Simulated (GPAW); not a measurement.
# TaCo in GPAW: the effect of functional

The system is TaCo.

```
Ta Co
1.0
     3.06840    0.00000    0.00000
     0.00000    3.06840    0.00000
     0.00000    0.00000    3.06840
Ta Co
1 1
Direct
  0.00000 0.00000 0.00000
  0.50000 0.50000 0.50000
```

The cell comes from a database or a generator and needn't be the stable form of this composition.

Alike in all runs:

- Program: GPAW 26.7.0
- Task: hyperfine couplings
- Cutoff: 510 eV
- Basis: pw
- k mesh: 9 × 9 × 9
- Occupations: fermi-dirac, width 0.05 eV
- Spin: collinear spin, ferromagnetic start
- Starting moments: [0.0, 2.0] μB

```csv
functional,potentials or basis,pressure (GPa),moment (μB)
PBEsol,PAW data sets generated in the run's folder for this functional,-8.0,1.70
RPBE,the program's PAW data sets (release 1.2.1) made for this functional,5.1,1.78
AM05,PAW data sets generated in the run's folder for this functional,-10.4,1.35
WC,PAW data sets generated in the run's folder for this functional,-6.9,1.72
revPBE,the program's PAW data sets (release 1.2.1) made for this functional,3.8,1.78
BLYP,PAW data sets generated in the run's folder for this functional,?,?
```

Question: What does the run with functional BLYP give?

Answer: Pressure 6.8 GPa; moment 1.67 μB.

Caveats: the cutoff is short for stress and forces, so pressures can be off by a GPa or more; the dipolar part lacks the spin inside other atoms' spheres.

Runs at the PBE level aren't shown here.

Run times: 6 timed runs behind this (inputs of 2 atoms) took 21 to 34 s of wall time each (median 27 s), on one thread of Intel Xeon Platinum 8375C (Ice Lake). The hosts were shared with other jobs.
